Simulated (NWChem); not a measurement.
# PBE0/LANL2DZ (core potential) run of BrF (bromine fluoride)

Aim: the vertical ionisation energy of BrF (bromine fluoride) at PBE0/LANL2DZ (core potential), from 2 runs. 

The calculation is run with NWChem 7.3.0.

**Experimental background.**

NIST CCCBDB quotes, for the gas: dipole moment 1.42 D.

The results are compared with them further down.

## (1) Starting point

The species is BrF (2 atoms), meant as a singlet with charge 0. SMILES: `FBr`. The coordinates come from a PBE0-D4/def2-TZVP relaxation.

Bond lengths: F1–Br2 1.754 Å.

## (2) A single-point energy at PBE0/LANL2DZ (core potential)

Contents of calc.xyz:

```xyz
2

F      0.000000     0.000000     0.023210
Br     0.000000     0.000000     1.776730
```

Contents of calc.nw:

```
start calc
memory total 2200 mb
geometry units angstrom noautosym nocenter noautoz
 load calc.xyz
end
basis "ao basis" spherical bse
 * library LANL2DZ
end
ecp bse
 Br library LANL2DZ
end
dft
 xc pbe0
 grid fine
 convergence energy 1e-08
 iterations 100
 mulliken
 noprint "final vectors analysis"
end
task dft energy
```

Started as:

```sh
$ nwchem calc.nw > calc.out
```

The log of the run:

```text
[...]
          Wavefunction type:  closed shell.
          No. of atoms     :     2
          No. of electrons :    16
[...]
          Charge           :     0
          Spin multiplicity:     1
[...]
          AO basis - number of functions:    17
[...]
              XC Information
              --------------
                         PBE0 Method XC Functional
                     Hartree-Fock (Exact) Exchange  0.250
          PerdewBurkeErnzerhof Exchange Functional  0.750
            Perdew 1991 LDA Correlation Functional  1.000 local
           PerdewBurkeErnz. Correlation Functional  1.000 non-local
[...]
 d= 0,ls=0.0,diis     1   -112.8181359052 -1.32D+02  3.25D-02  1.60D-01     0.1
[...]
 d= 0,ls=0.0,diis     7   -112.8421438949 -5.28D-10  5.04D-07  1.38D-10     0.4
         Total DFT energy =     -112.842143894946
      One electron energy =     -198.725162250014
           Coulomb energy =       79.780552940922
    Exchange-Corr. energy =      -12.909673989442
 Nuclear repulsion energy =       19.012139403589
[...]
      Total Density - Mulliken Population Analysis
     ---------------------------------------------
    Atom       Charge   Shell Charges
 -----------   ------   -------------------------------------------------------
    1 F    9     9.39   2.00  1.01  0.99  3.88  1.51
    2 Br   7     6.61   0.49  1.49  2.67  1.96
[...]
```

Run time: 0.98 s. Hardware: 1 thread of Intel Xeon 6975P-C (Granite Rapids), shared host; peak memory 0.11 GiB.

## (3) The doublet cation at the same level

Contents of a.nw:

```
start a
title "BrF"
memory stack 880 mb heap 220 mb global 1100 mb
charge 1
geometry units bohr noautosym nocenter noautoz
F    0.00000000   0.00000000   0.04386054
Br   0.00000000   0.00000000   3.35753310
end
basis spherical bse
* library LANL2DZ
end
ecp bse
Br library LANL2DZ
end
dft
xc pbe0
mult 2
grid fine
convergence energy 1e-08
iterations 100
mulliken
noprint "final vectors analysis"
end
task dft energy
```

Started as:

```sh
$ nwchem a.nw > a.out
```

The log of the run:

```text
[...]
          Wavefunction type:  spin polarized.
          No. of atoms     :     2
          No. of electrons :    15
[...]
          Charge           :     1
          Spin multiplicity:     2
[...]
          AO basis - number of functions:    17
[...]
              XC Information
              --------------
                         PBE0 Method XC Functional
                     Hartree-Fock (Exact) Exchange  0.250
          PerdewBurkeErnzerhof Exchange Functional  0.750
            Perdew 1991 LDA Correlation Functional  1.000 local
           PerdewBurkeErnz. Correlation Functional  1.000 non-local
[...]
 d= 0,ls=0.0,diis     1   -112.0348171481 -1.31D+02  7.05D-02  7.66D-01     0.1
[...]
 d= 0,ls=0.5,diis    29   -112.3975399923 -7.95D-09  1.64D-07  8.47D-09     2.7
[...]
         Total DFT energy =     -112.397539996193
      One electron energy =     -193.235645661235
           Coulomb energy =       74.342348787852
    Exchange-Corr. energy =      -12.516381123554
 Nuclear repulsion energy =       19.012138000744
[...]
      Total Density - Mulliken Population Analysis
     ---------------------------------------------
    Atom       Charge   Shell Charges
 -----------   ------   -------------------------------------------------------
    1 F    9     9.16   2.00  1.05  0.96  3.81  1.34
    2 Br   7     5.84   0.49  1.50  2.57  1.28
[...]
      <S2> =      0.7513 (Exact =     0.7500)
[...]
```

Wall time 3.6 s (1 thread of Intel Xeon 6975P-C (Granite Rapids), shared host); peak memory 0.11 GiB.

## (4) Results

Level: PBE0/LANL2DZ (core potential).

| quantity | value |
| --- | --- |
| singlet BrF: total energy | -112.84214 Eh |
| singlet BrF: dipole moment | 1.92 D |
| doublet cation: total energy | -112.39754 Eh |
| doublet cation: ⟨S²⟩ | 0.751 |
| vertical ionisation energy (to the doublet cation) | 12.098 eV |

What this shows: Removing an electron at fixed nuclei costs 12.10 eV (279 kcal/mol). At PBE0/LANL2DZ: The measured dipole moment is 1.42 D (NIST CCCBDB); the computed value is 0.50 D (35 %) too high.
